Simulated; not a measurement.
# TaRu: a listed cell, distorted in several ways

A set of self-consistent runs on TaRu under further strains and shifts, swapped elements, distortions that keep the symmetry, other functionals, to map its energy surface near the listed cell.

Method: DFT PBE, scalar-relativistic, plane waves, PAW.

1 further run of the same task is left out (it didn't finish).

## 1. The structure to begin with

The structure is orthorhombic, space group Cmmm (No. 65). Conventional cell: a = 3.308 Å, b = 4.683 Å, c = 4.162 Å, α = 90.00°, β = 90.00°, γ = 90.00°. Ta (site symmetry mmm) has 4 Ru at 2.66 Å and 4 Ta at 2.87 Å as nearest neighbours. Ru (site symmetry mmm) is surrounded by 4 Ta at 2.66 Å and 4 Ru at 2.87 Å.

Coordinates:

```cif
data_structure
_symmetry_space_group_name_H-M 'Cmmm'
_symmetry_Int_Tables_number 65
_cell_length_a 3.3082
_cell_length_b 4.6832
_cell_length_c 4.1624
_cell_angle_alpha 90.000
_cell_angle_beta 90.000
_cell_angle_gamma 90.000
_cell_volume 64.49
loop_
_atom_site_label
_atom_site_type_symbol
_atom_site_symmetry_multiplicity
_atom_site_Wyckoff_symbol
_atom_site_fract_x
_atom_site_fract_y
_atom_site_fract_z
_atom_site_occupancy
Ta1 Ta 2 c 0.50000 0.00000 0.50000 1
Ru1 Ru 2 a 0.00000 0.00000 0.00000 1
```

The structure comes from the Materials Project (structure only).

## 2. A distortion of lower symmetry

Against the listed cell: strain xx, yy, zz, yz, xz, xy = +1.1, +7.2, +4.3, +0.0, +0.0, -4.0 %.

input.yaml reads:

```yaml
crystal:
  lattice:
    - [1.7665773459, -2.5761632708, 0.0]
    - [1.5792483059, 2.4438335108, 0.0]
    - [0.0, 0.0, 4.3408244498]
  atoms:
    - { symbol: Ta, position: [0.5, 0.5, 0.5] }
    - { symbol: Ru, position: [0.0, 0.0, 0.0] }
basis:
  ecutwfc: 420
kpoints:
  mp_grid: { grid: [16, 16, 10] }
hamiltonian:
  xc: pbe
scf:
  occupations: { method: gaussian, width: 0.1 }
output:
  forces: true
  stress: true
  eigenvalues: true
```

Launch:

```sh
$ dft run input.yaml --threads 1 --pin off --max-ram 1331MiB --backend cpu --events-out ev --progress --plain --runs-dir out
```

Output:

```text
Warning: RAYON_NUM_THREADS=1 ignored (pool sized by the plan → 1); use --threads N
Engine: dft, x86_64-unknown-linux-gnu
Pseudopotentials: kind: paw
Pseudopotential: Ta, paw, valence charge 13, recommended cutoff 420 eV (normal), Ta.paw
Pseudopotential: Ru, paw, valence charge 16, recommended cutoff 420 eV (normal), Ru.paw
Functional definition: PBE
  parameter kappa = 0.804
  parameter beta = 0.06672455060314922
  exchange = pbe_x(kappa = kappa, mu = beta*pi^2/3)
  correlation = pbe_c(beta = beta)
Crystal: 2 atoms, lattice volume = 36.401 Å³
Basis set: ecut = 420 eV, 721 PW (Γ), exchange–correlation on 48×40×60 points (8 copies of the dense FFT grid, shifted against one another)
Bands: 19, of which v1, the nominal top of the filled ones, is band 15 counted from 1 (14 counted from 0)
Symmetry: 4 space group operations
Space group: P2/m (ITA 10), of the structure as read, at distance tolerance 3.3e-5 Å
k-points: 780 of 2560
Non-local potential: Ta, projectors of the file, l = 0: 3, l = 1: 2, l = 2: 2, l = 3: 1
Non-local potential: Ru, projectors of the file, l = 0: 3, l = 1: 2, l = 2: 2, l = 3: 1
PAW form: soft (Blöchl's): semilocal exchange-correlation on the pseudo side does not see the compensation charge
PAW one-centre angular grid: Ta, 590 points (default); XC on 64 Gauss nodes
PAW one-centre angular grid: Ru, 590 points (default); XC on 64 Gauss nodes
Initial density: superposition of atomic densities (neutral atoms: chi_scale 0, normalization atom), corrected by the library's trained network
Initial wavefunctions: pseudopotential atomic-orbital guess
Functional: x = pbe(κ = 0.804, μ = 0.2195149727645171), c = pbe(β = 0.06672455060314922)
SCF iter   1: F=—  HF=-15810.808961 eV  |F-HF|=—  |Δ(HF+E_count)|=         —  Δρ=5.92e-3  dr2=1.42e-2  ethr=1.77e-3  ⟨swp⟩=4.9  Hψ=59727  notcnv=0
preconditioner: auto → Kerker (q_TF=auto, 2.627 Å⁻¹)  [metal: Δε(μ)=0.003 eV  Ē_g=4.758 eV  σ=0.100 eV  W_gap=0.02  n_scr=12 (ndim 8)  ℏωp=22.2 eV  f_vac=0.000  D(μ)=2.53/eV (n_scr^D=22)]
SCF iter   2: F=—  HF=-15810.808859 eV  |F-HF|=—  |Δ(HF+E_count)|=   1.02e-4  Δρ=2.84e-3  dr2=3.54e-3  ethr=4.91e-5  ⟨swp⟩=2.2  Hψ=27793  notcnv=0
SCF iter   3: F=—  HF=-15810.808313 eV  |F-HF|=—  |Δ(HF+E_count)|=   5.46e-4  Δρ=5.10e-4  dr2=1.12e-4  ethr=1.22e-5  ⟨swp⟩=1.2  Hψ=15346  notcnv=0
SCF iter   4: F=—  HF=-15810.808275 eV  |F-HF|=—  |Δ(HF+E_count)|=   3.81e-5  Δρ=1.20e-4  dr2=6.29e-6  ethr=3.87e-7  ⟨swp⟩=2.3  Hψ=22810  notcnv=0
SCF iter   5: F=—  HF=-15810.808298 eV  |F-HF|=—  |Δ(HF+E_count)|=   2.31e-5  Δρ=2.69e-5  dr2=1.92e-7  ethr=2.17e-8  ⟨swp⟩=2.0  Hψ=19480  notcnv=0
SCF iter   6: F=-15810.808298 eV  HF=-15810.808298 eV  |F-HF|=1.82e-12  |Δ(HF+E_count)|=   8.04e-9  Δρ=4.90e-6  dr2=5.57e-9  ethr=3.45e-10  ⟨swp⟩=4.7  Hψ=54543  notcnv=0
SCF 1 converged in 6 iterations: F = -15810.808298 eV  dr2 = 5.57e-9
SCF converged after 6 iterations
Free energy (F): -15810.808298 eV
Harris-Foulkes:  -15810.808298 eV  (|F-HF|=1.82e-12)
Internal energy: -15810.795586 eV  (E = F + TS)
E sigma→0 (E₀):  -15810.801942 eV
Entropy (-TS):   -0.012712 eV (-6.356 meV/atom)
Fermi energy:    17.857984 eV
--- Per-component energies (eV) ---
  E_band       = -261.542039
  E_kinetic    = 871.888717
  E_local      = -2170.225097  (includes V_loc(G=0)·N_el)
  E_nonlocal   = 357.153088
  E_hartree    = 726.196273
  E_xc         = -405.695109
  E_vxc        = -438.776571  (∫ρ·V_xc dr)
  E_paw        = -11856.782485  (= ΣΔE_a)
  E_vpaw       = -333.974642  (= ΣTr[D̂ρ^β])
  E_aug_tail   = -0.000037  (compensation charges beyond the density's cutoff)
  E_ewald      = -3333.330937
  E_smearing   = -0.012712  (= −TS)
  E_closure    = 0.000000  (closes the sum)
  Σ components = -15810.808298   (vs F -15810.808298, Δ=0.00e0)
--- Forces (eV/Å), atoms counted from 1 ---
  atom   1  Ta     0.00000000     0.00000000    -0.00000000
  atom   2  Ru     0.00000000     0.00000000     0.00000000
  max |Σ_I F_I| component: 2.52e-29 eV/Å
--- Stress (GPa, compression-positive) ---
      -19.477082       4.963767       0.000000
        4.963766     -23.324993      -0.000000
        0.000000      -0.000000     -21.818145
  P = ⅓ Tr σ = -21.5401 GPa (-215.401 kbar)
--- Band table (eV; the first three rows and the last of 780) ---
  k-point 0: bands = ["-54.7450", "-50.4063", "-24.7954", "-24.6663", "-24.5326", "-16.9021", "-16.6555", "-16.4418", "10.1978", "13.1464", "14.9845", "15.3850", "16.0300", "17.5096", "17.8282", "18.5634", "19.8587", "20.5937", "21.0572"]
  k-point 1: bands = ["-54.7450", "-50.4064", "-24.7938", "-24.6661", "-24.5326", "-16.9065", "-16.6562", "-16.4421", "10.3075", "13.1875", "15.0168", "15.4778", "16.0703", "17.4986", "17.7482", "18.3264", "19.7205", "20.4919", "21.0190"]
  k-point 2: bands = ["-54.7448", "-50.4068", "-24.7898", "-24.6655", "-24.5325", "-16.9181", "-16.6580", "-16.4428", "10.6256", "13.2850", "15.1086", "15.7454", "16.1848", "17.4674", "17.4705", "17.8068", "19.3200", "20.2504", "20.9078"]
  k-point 779: bands = ["-54.7160", "-50.3527", "-24.7930", "-24.7439", "-24.7240", "-17.1794", "-16.8410", "-16.8113", "14.3362", "14.5605", "14.6932", "15.2104", "16.1355", "16.7682", "18.3318", "18.5089", "19.2255", "22.7142", "23.2060"]
```

Run time: 50 s. Hardware: 1 thread of an x86-64 CPU, shared host; peak memory 0.7 GiB.

## 3. A distortion that keeps the symmetry

What differs from the listed cell: strain xx, yy, zz, yz, xz, xy = +8.3, +5.4, -2.2, +0.0, +0.0, +0.0 %.

input.yaml: that of step 2 with these lines changed.

```diff
@@ -2,5 +2,5 @@
   lattice:
-    - [1.7665773459, -2.5761632708, 0.0]
-    - [1.5792483059, 2.4438335108, 0.0]
-    - [0.0, 0.0, 4.3408244498]
+    - [1.7910171367, -2.4671000407, 0.0]
+    - [1.7910171367, 2.4671000407, 0.0]
+    - [0.0, 0.0, 4.0715989301]
   atoms:
```

Launch:

```sh
$ dft run input.yaml --threads 1 --pin off --max-ram 1331MiB --backend cpu --events-out ev --progress --plain --runs-dir out
```

Output:

```text
Warning: RAYON_NUM_THREADS=1 ignored (pool sized by the plan → 1); use --threads N
[... 9 set-up lines as earlier in the session ...]
Crystal: 2 atoms, lattice volume = 35.982 Å³
Basis set: ecut = 420 eV, 701 PW (Γ), exchange–correlation on 48×48×60 points (8 copies of the dense FFT grid, shifted against one another)
Bands: 19, of which v1, the nominal top of the filled ones, is band 15 counted from 1 (14 counted from 0)
Symmetry: 8 space group operations
Space group: Cmmm (ITA 65), of the structure as read, at distance tolerance 3.3e-5 Å
k-points: 438 of 2560
[... 8 set-up lines as earlier in the session ...]
SCF iter   1: F=—  HF=-15810.944921 eV  |F-HF|=—  |Δ(HF+E_count)|=         —  Δρ=6.97e-3  dr2=7.09e-3  ethr=1.77e-3  ⟨swp⟩=4.9  Hψ=33662  notcnv=0
preconditioner: auto → none  [metal: Δε(μ)=0.006 eV  Ē_g=4.811 eV  σ=0.100 eV  W_gap=0.03  n_scr=8 (ndim 8)  ℏωp=22.3 eV  f_vac=0.000  D(μ)=2.29/eV (n_scr^D=22)  sad-step TF]
SCF iter   2: F=—  HF=-15810.944996 eV  |F-HF|=—  |Δ(HF+E_count)|=   7.48e-5  Δρ=3.48e-3  dr2=2.21e-3  ethr=2.45e-5  ⟨swp⟩=2.1  Hψ=17128  notcnv=0
SCF iter   3: F=—  HF=-15810.944528 eV  |F-HF|=—  |Δ(HF+E_count)|=   4.68e-4  Δρ=3.77e-4  dr2=3.45e-5  ethr=7.61e-6  ⟨swp⟩=2.6  Hψ=13847  notcnv=0
SCF iter   4: F=—  HF=-15810.944521 eV  |F-HF|=—  |Δ(HF+E_count)|=   7.48e-6  Δρ=1.45e-4  dr2=6.91e-6  ethr=1.19e-7  ⟨swp⟩=2.0  Hψ=14458  notcnv=0
SCF iter   5: F=—  HF=-15810.944519 eV  |F-HF|=—  |Δ(HF+E_count)|=   1.59e-6  Δρ=4.62e-5  dr2=7.30e-7  ethr=2.38e-8  ⟨swp⟩=2.7  Hψ=13618  notcnv=0
SCF iter   6: F=-15810.944519 eV  HF=-15810.944519 eV  |F-HF|=4.64e-8  |Δ(HF+E_count)|=   1.75e-7  Δρ=1.18e-5  dr2=6.57e-8  ethr=3.45e-10  ⟨swp⟩=5.5  Hψ=32021  notcnv=0
SCF 1 converged in 6 iterations: F = -15810.944519 eV  dr2 = 6.57e-8
SCF converged after 6 iterations
Free energy (F): -15810.944519 eV
Harris-Foulkes:  -15810.944519 eV  (|F-HF|=4.64e-8)
Internal energy: -15810.933001 eV  (E = F + TS)
E sigma→0 (E₀):  -15810.938760 eV
Entropy (-TS):   -0.011518 eV (-5.759 meV/atom)
Fermi energy:    18.061046 eV
--- Per-component energies (eV) ---
  E_band       = -254.418550
  E_kinetic    = 872.724192
  E_local      = -2151.159131  (includes V_loc(G=0)·N_el)
  E_nonlocal   = 357.062067
  E_hartree    = 720.140558
  E_xc         = -406.086812
  E_vxc        = -439.306895  (∫ρ·V_xc dr)
  E_paw        = -11856.797205  (= ΣΔE_a)
  E_vpaw       = -334.018513  (= ΣTr[D̂ρ^β])
  E_aug_tail   = -0.000033  (compensation charges beyond the density's cutoff)
  E_ewald      = -3346.816637
  E_smearing   = -0.011518  (= −TS)
  E_closure    = -0.000000  (closes the sum)
  Σ components = -15810.944519   (vs F -15810.944519, Δ=0.00e0)
--- Forces (eV/Å), atoms counted from 1 ---
  atom   1  Ta    -0.00000000    -0.00000000     0.00000000
  atom   2  Ru     0.00000000     0.00000000     0.00000000
  max |Σ_I F_I| component: 9.38e-30 eV/Å
--- Stress (GPa, compression-positive) ---
      -16.790296       0.000000       0.000000
        0.000000     -23.196467      -0.000000
        0.000000      -0.000000     -19.563470
  P = ⅓ Tr σ = -19.8501 GPa (-198.501 kbar)
--- Band table (eV; the first three rows and the last of 438) ---
  k-point 0: bands = ["-54.4111", "-50.2120", "-24.4901", "-24.3046", "-24.2719", "-16.6596", "-16.4554", "-16.3918", "10.4069", "13.3106", "14.6985", "15.3176", "16.6314", "17.6053", "18.1302", "19.4862", "21.0648", "21.1904", "21.4964"]
  k-point 1: bands = ["-54.4110", "-50.2122", "-24.4888", "-24.3041", "-24.2719", "-16.6650", "-16.4571", "-16.3917", "10.5326", "13.3738", "14.7512", "15.4220", "16.6779", "17.5847", "18.0291", "19.2246", "20.9954", "21.0039", "21.3651"]
  k-point 2: bands = ["-54.4107", "-50.2126", "-24.4853", "-24.3029", "-24.2718", "-16.6793", "-16.4615", "-16.3914", "10.8968", "13.5358", "14.9040", "15.7259", "16.8119", "17.5315", "17.7530", "18.5394", "20.4896", "20.8534", "21.0428"]
  k-point 437: bands = ["-54.3877", "-50.1706", "-24.4580", "-24.4471", "-24.3852", "-16.9143", "-16.7081", "-16.6260", "14.7554", "14.8938", "15.0870", "15.5630", "16.1186", "17.2408", "17.8669", "18.8054", "19.9750", "23.0733", "24.2439"]
```

Run time: 29 s. Hardware: 1 thread of an x86-64 CPU, shared host; peak memory 0.53 GiB.

## 4. Functional and cell changed: r2SCAN

Against the listed cell: strain xx, yy, zz, yz, xz, xy = +2.7, -0.5, +2.3, +0.0, +0.0, +0.0 %.

input.yaml reads:

```yaml
crystal:
  lattice:
    - [1.6993456955, -2.3307947479, 0.0]
    - [1.6993456955, 2.3307947479, 0.0]
    - [0.0, 0.0, 4.2599069467]
  atoms:
    - { symbol: Ta, position: [0.5, 0.5, 0.5] }
    - { symbol: Ru, position: [0.0, 0.0, 0.0] }
basis:
  ecutwfc: 500
kpoints:
  mp_grid: { grid: [16, 16, 10] }
hamiltonian:
  xc: r2scan
scf:
  occupations: { method: gaussian, width: 0.1 }
output:
  forces: true
  stress: true
  eigenvalues: true
```

Launch:

```sh
$ dft run input.yaml --threads 1 --pin off --max-ram 1331MiB --backend cpu --events-out ev --progress --plain --runs-dir out
```

Output:

```text
Warning: RAYON_NUM_THREADS=1 ignored (pool sized by the plan → 1); use --threads N
[... 2 set-up lines as earlier in the session ...]
Pseudopotential: Ta, paw, valence charge 13, recommended cutoff 500 eV (meta_gga), Ta.paw
Pseudopotential: Ru, paw, valence charge 16, recommended cutoff 500 eV (meta_gga), Ru.paw
Functional definition: r2SCAN
  parameter k0 = 0.174
  parameter k1 = 0.065
  parameter a1 = 4.9479
  exchange = r2scan_x(k0 = k0, k1 = k1, a1 = a1)
  correlation = r2scan_c
Crystal: 2 atoms, lattice volume = 33.746 Å³
Basis set: ecut = 500 eV, 861 PW (Γ), exchange–correlation on 96×96×128 points (64 copies of the dense FFT grid, shifted against one another)
Bands: 19, of which v1, the nominal top of the filled ones, is band 15 counted from 1 (14 counted from 0)
[... 1 set-up line as earlier in the session ...]
Space group: Cmmm (ITA 65), of the structure as read, at distance tolerance 3.2e-5 Å
k-points: 438 of 2560
[... 3 set-up lines as earlier in the session ...]
PAW frozen core: Ta, regenerated for the run's functional (the file was generated under x = pbe(κ = 0.804, μ = 0.2195149727645171), c = pbe(β = 0.06672455060314922))
PAW frozen core: Ru, regenerated for the run's functional (the file was generated under x = pbe(κ = 0.804, μ = 0.2195149727645171), c = pbe(β = 0.06672455060314922))
PAW one-centre angular grid: Ta, 590 points (default); XC on 160 Gauss nodes
PAW one-centre angular grid: Ru, 590 points (default); XC on 160 Gauss nodes
[... 2 set-up lines as earlier in the session ...]
Functional: x = r2scan, c = r2scan; τ floored in thin density (d = 2e-4 eV/Å³)
SCF iter   1: F=—  HF=-15835.198121 eV  |F-HF|=—  |Δ(HF+E_count)|=         —  Δρ=9.91e-3  dr2=3.38e-2  dr2_τ=2.99e-2  ethr=1.77e-3  ⟨swp⟩=5.1  Hψ=36080  notcnv=0
preconditioner: auto → none  [metal: Δε(μ)=0.000 eV  Ē_g=5.440 eV  σ=0.100 eV  W_gap=0.00  n_scr=6 (ndim 8)  ℏωp=23.0 eV  f_vac=0.000  D(μ)=2.48/eV (n_scr^D=22)  sad-step TF]
SCF iter   2: F=—  HF=-15835.214313 eV  |F-HF|=—  |Δ(HF+E_count)|=   1.62e-2  Δρ=6.60e-3  dr2=2.21e-2  dr2_τ=2.74e-3  ethr=1.16e-4  ⟨swp⟩=2.3  Hψ=15509  notcnv=0
SCF iter   3: F=—  HF=-15835.213666 eV  |F-HF|=—  |Δ(HF+E_count)|=   6.46e-4  Δρ=4.88e-3  dr2=1.09e-2  dr2_τ=1.07e-3  ethr=7.63e-5  ⟨swp⟩=2.0  Hψ=9468  notcnv=0
SCF iter   4: F=—  HF=-15835.213271 eV  |F-HF|=—  |Δ(HF+E_count)|=   3.95e-4  Δρ=1.89e-3  dr2=1.52e-3  dr2_τ=2.48e-5  ethr=3.77e-5  ⟨swp⟩=1.0  Hψ=8201  notcnv=0
SCF iter   5: F=—  HF=-15835.213225 eV  |F-HF|=—  |Δ(HF+E_count)|=   4.66e-5  Δρ=4.39e-4  dr2=6.23e-5  dr2_τ=2.54e-6  ethr=5.25e-6  ⟨swp⟩=1.0  Hψ=8203  notcnv=0
SCF iter   6: F=—  HF=-15835.213232 eV  |F-HF|=—  |Δ(HF+E_count)|=   7.46e-6  Δρ=7.89e-5  dr2=1.32e-6  dr2_τ=1.91e-7  ethr=2.15e-7  ⟨swp⟩=2.3  Hψ=12098  notcnv=0
SCF iter   7: F=—  HF=-15835.213233 eV  |F-HF|=—  |Δ(HF+E_count)|=   4.11e-7  Δρ=1.92e-5  dr2=1.35e-7  dr2_τ=5.02e-9  ethr=4.54e-9  ⟨swp⟩=2.3  Hψ=12775  notcnv=0
SCF iter   8: F=-15835.213233 eV  HF=-15835.213233 eV  |F-HF|=8.36e-9  |Δ(HF+E_count)|=   1.91e-8  Δρ=3.87e-6  dr2=1.04e-8  dr2_τ=9.91e-10  ethr=3.45e-10  ⟨swp⟩=5.0  Hψ=30476  notcnv=0
the search or the solves at the SCF's close seem to have found levels that the self-consistency loop had missed (the run counts 2). By its estimate they hold under 1e-12 electrons; where the run keeps them, the occupations were computed again with them
SCF 1 converged in 8 iterations: F = -15835.213233 eV  dr2 = 1.04e-8
SCF converged after 8 iterations
Free energy (F): -15835.213233 eV
Harris-Foulkes:  -15835.213233 eV  (|F-HF|=8.36e-9)
Internal energy: -15835.201106 eV  (E = F + TS)
E sigma→0 (E₀):  -15835.207169 eV
Entropy (-TS):   -0.012127 eV (-6.063 meV/atom)
Fermi energy:    19.319979 eV
--- Per-component energies (eV) ---
  E_band       = -243.431067
  E_kinetic    = 876.438680
  E_local      = -2038.542281  (includes V_loc(G=0)·N_el)
  E_nonlocal   = 357.504095
  E_hartree    = 683.132236
  E_xc         = -386.882244
  E_vxc        = -486.455476  (∫ρ·V_xc dr)
  E_paw        = -11901.623293  (= ΣΔE_a)
  E_vpaw       = -348.587836  (= ΣTr[D̂ρ^β])
  E_aug_tail   = 0.000167  (compensation charges beyond the density's cutoff)
  E_vtau       = 29.945844  (kinetic-family band-sum trace: ∫τ·v_τ [+ j·A + Jᵃ·Aᵃ] dr)
  E_ewald      = -3424.161230
  E_core_change = -1.067236  (= ΣΔE_core)
  E_smearing   = -0.012127  (= −TS)
  E_closure    = -0.000000  (closes the sum)
  Σ components = -15835.213233   (vs F -15835.213233, Δ=0.00e0)
--- Forces (eV/Å), atoms counted from 1 ---
  atom   1  Ta     0.00000000    -0.00000000     0.00000000
  atom   2  Ru    -0.00000000     0.00000000     0.00000000
  max |Σ_I F_I| component: 7.70e-30 eV/Å
--- Stress (GPa, compression-positive) ---
      -16.327641       0.000000       0.000000
        0.000000     -10.259761      -0.000000
        0.000000      -0.000000     -19.876028
  P = ⅓ Tr σ = -15.4878 GPa (-154.878 kbar)
--- Band table (eV; the first three rows and the last of 438) ---
  k-point 0: bands = ["-55.4275", "-50.5318", "-24.7227", "-24.5195", "-24.3694", "-16.4152", "-16.0004", "-15.8612", "10.9779", "14.0533", "15.7010", "16.8477", "18.0389", "18.8666", "19.0782", "20.3726", "21.4833", "23.2252", "23.3046"]
  k-point 1: bands = ["-55.4274", "-50.5319", "-24.7207", "-24.5192", "-24.3693", "-16.4211", "-16.0017", "-15.8611", "11.1005", "14.0992", "15.7450", "16.9450", "18.0670", "18.7861", "19.0664", "20.0527", "21.3717", "23.1388", "23.2547"]
  k-point 2: bands = ["-55.4271", "-50.5324", "-24.7154", "-24.5184", "-24.3693", "-16.4366", "-16.0049", "-15.8610", "11.4556", "14.2106", "15.8710", "17.2249", "18.1349", "18.5667", "19.0359", "19.3125", "20.9974", "22.9311", "23.1300"]
  k-point 437: bands = ["-55.3750", "-50.4359", "-24.7265", "-24.6790", "-24.6405", "-16.7918", "-16.4300", "-16.3033", "15.2590", "15.7142", "15.7688", "16.6045", "17.1369", "18.2863", "19.3828", "20.6532", "21.3224", "25.8956", "26.1756"]
```

It took 78 s on 1 thread of an x86-64 CPU, shared host; peak memory 0.66 GiB.

## 5. Substitution of an element, cell strained: Ta → Nb, first probe

Against the listed cell: Nb takes all sites of Ta, and lengths are scaled by 0.989 as a first guess of the size; strain xx, yy, zz, yz, xz, xy = +1.4, +1.4, +1.4, +0.0, +0.0, +0.0 %.

input.yaml reads:

```yaml
crystal:
  lattice:
    - [1.6576645221, -2.3466278755, 0.0]
    - [1.6576645221, 2.3466278755, 0.0]
    - [0.0, 0.0, 4.1713373821]
  atoms:
    - { symbol: Nb, position: [0.5, 0.5, 0.5] }
    - { symbol: Ru, position: [0.0, 0.0, 0.0] }
basis:
  ecutwfc: 420
kpoints:
  mp_grid: { grid: [6, 6, 4] }
hamiltonian:
  xc: pbe
scf:
  occupations: { method: gaussian, width: 0.1 }
output:
  forces: true
  stress: true
  eigenvalues: true
```

Launch:

```sh
$ dft run input.yaml --threads 1 --pin off --max-ram 1331MiB --backend cpu --events-out ev --progress --plain --runs-dir out
```

Output:

```text
[... 31 lines left out ...]
SCF 1 converged in 6 iterations: F = -10431.093705 eV  dr2 = 6.35e-9
SCF converged after 6 iterations
Free energy (F): -10431.093705 eV
Harris-Foulkes:  -10431.093705 eV  (|F-HF|=6.24e-10)
Internal energy: -10431.074775 eV  (E = F + TS)
E sigma→0 (E₀):  -10431.084240 eV
Entropy (-TS):   -0.018931 eV (-9.465 meV/atom)
Fermi energy:    19.855203 eV
--- Per-component energies (eV) ---
  E_band       = -156.399597
  E_kinetic    = 908.501586
  E_local      = -2123.005543  (includes V_loc(G=0)·N_el)
  E_nonlocal   = 462.641507
  E_hartree    = 688.448863
  E_xc         = -365.901917
  E_vxc        = -451.868650  (∫ρ·V_xc dr)
  E_paw        = -6534.211703  (= ΣΔE_a)
  E_vpaw       = -329.568575  (= ΣTr[D̂ρ^β])
  E_aug_tail   = -0.000171  (compensation charges beyond the density's cutoff)
  E_ewald      = -3467.547397
  E_smearing   = -0.018931  (= −TS)
  E_closure    = -0.000000  (closes the sum)
  Σ components = -10431.093705   (vs F -10431.093705, Δ=0.00e0)
--- Forces (eV/Å), atoms counted from 1 ---
  atom   1  Nb     0.00000000    -0.00000000     0.00000000
  atom   2  Ru     0.00000000     0.00000000     0.00000000
  max |Σ_I F_I| component: 8.79e-30 eV/Å
--- Stress (GPa, compression-positive) ---
       -0.554280       0.000000       0.000000
        0.000000      -4.545072      -0.000000
        0.000000      -0.000000      -2.111854
  P = ⅓ Tr σ = -2.4037 GPa (-24.037 kbar)
--- Band table (eV; the first three rows and the last of 39) ---
  k-point 0: bands = ["-52.7858", "-35.1815", "-22.8745", "-22.6853", "-22.5108", "-11.2781", "-10.7935", "-10.6331", "12.8983", "14.6925", "16.3111", "17.2156", "18.2525", "19.3570", "19.5702", "20.7537", "22.7301", "22.7391", "22.7571"]
  k-point 1: bands = ["-52.7856", "-35.1843", "-22.8603", "-22.6839", "-22.5107", "-11.3202", "-10.8028", "-10.6326", "13.6309", "15.0386", "16.5610", "17.8434", "18.4832", "18.9235", "19.4849", "19.6745", "21.4255", "22.2602", "22.5733"]
  k-point 2: bands = ["-52.7854", "-35.1872", "-22.8460", "-22.6824", "-22.5106", "-11.3621", "-10.8122", "-10.6321", "14.9092", "15.2554", "16.9311", "18.1561", "18.3805", "18.8869", "19.1800", "19.4025", "19.8738", "21.6051", "21.8186"]
  k-point 38: bands = ["-52.7361", "-34.9870", "-22.8668", "-22.8318", "-22.7935", "-11.7255", "-11.2591", "-11.1514", "15.9131", "16.4126", "16.4684", "16.9875", "17.8958", "18.8300", "19.7290", "21.0177", "21.4923", "24.9720", "27.1220"]
```

Run time: 3.5 s. Hardware: 1 thread of an x86-64 CPU, shared host; peak memory 0.33 GiB.

(Continued in part 2 of 2.)
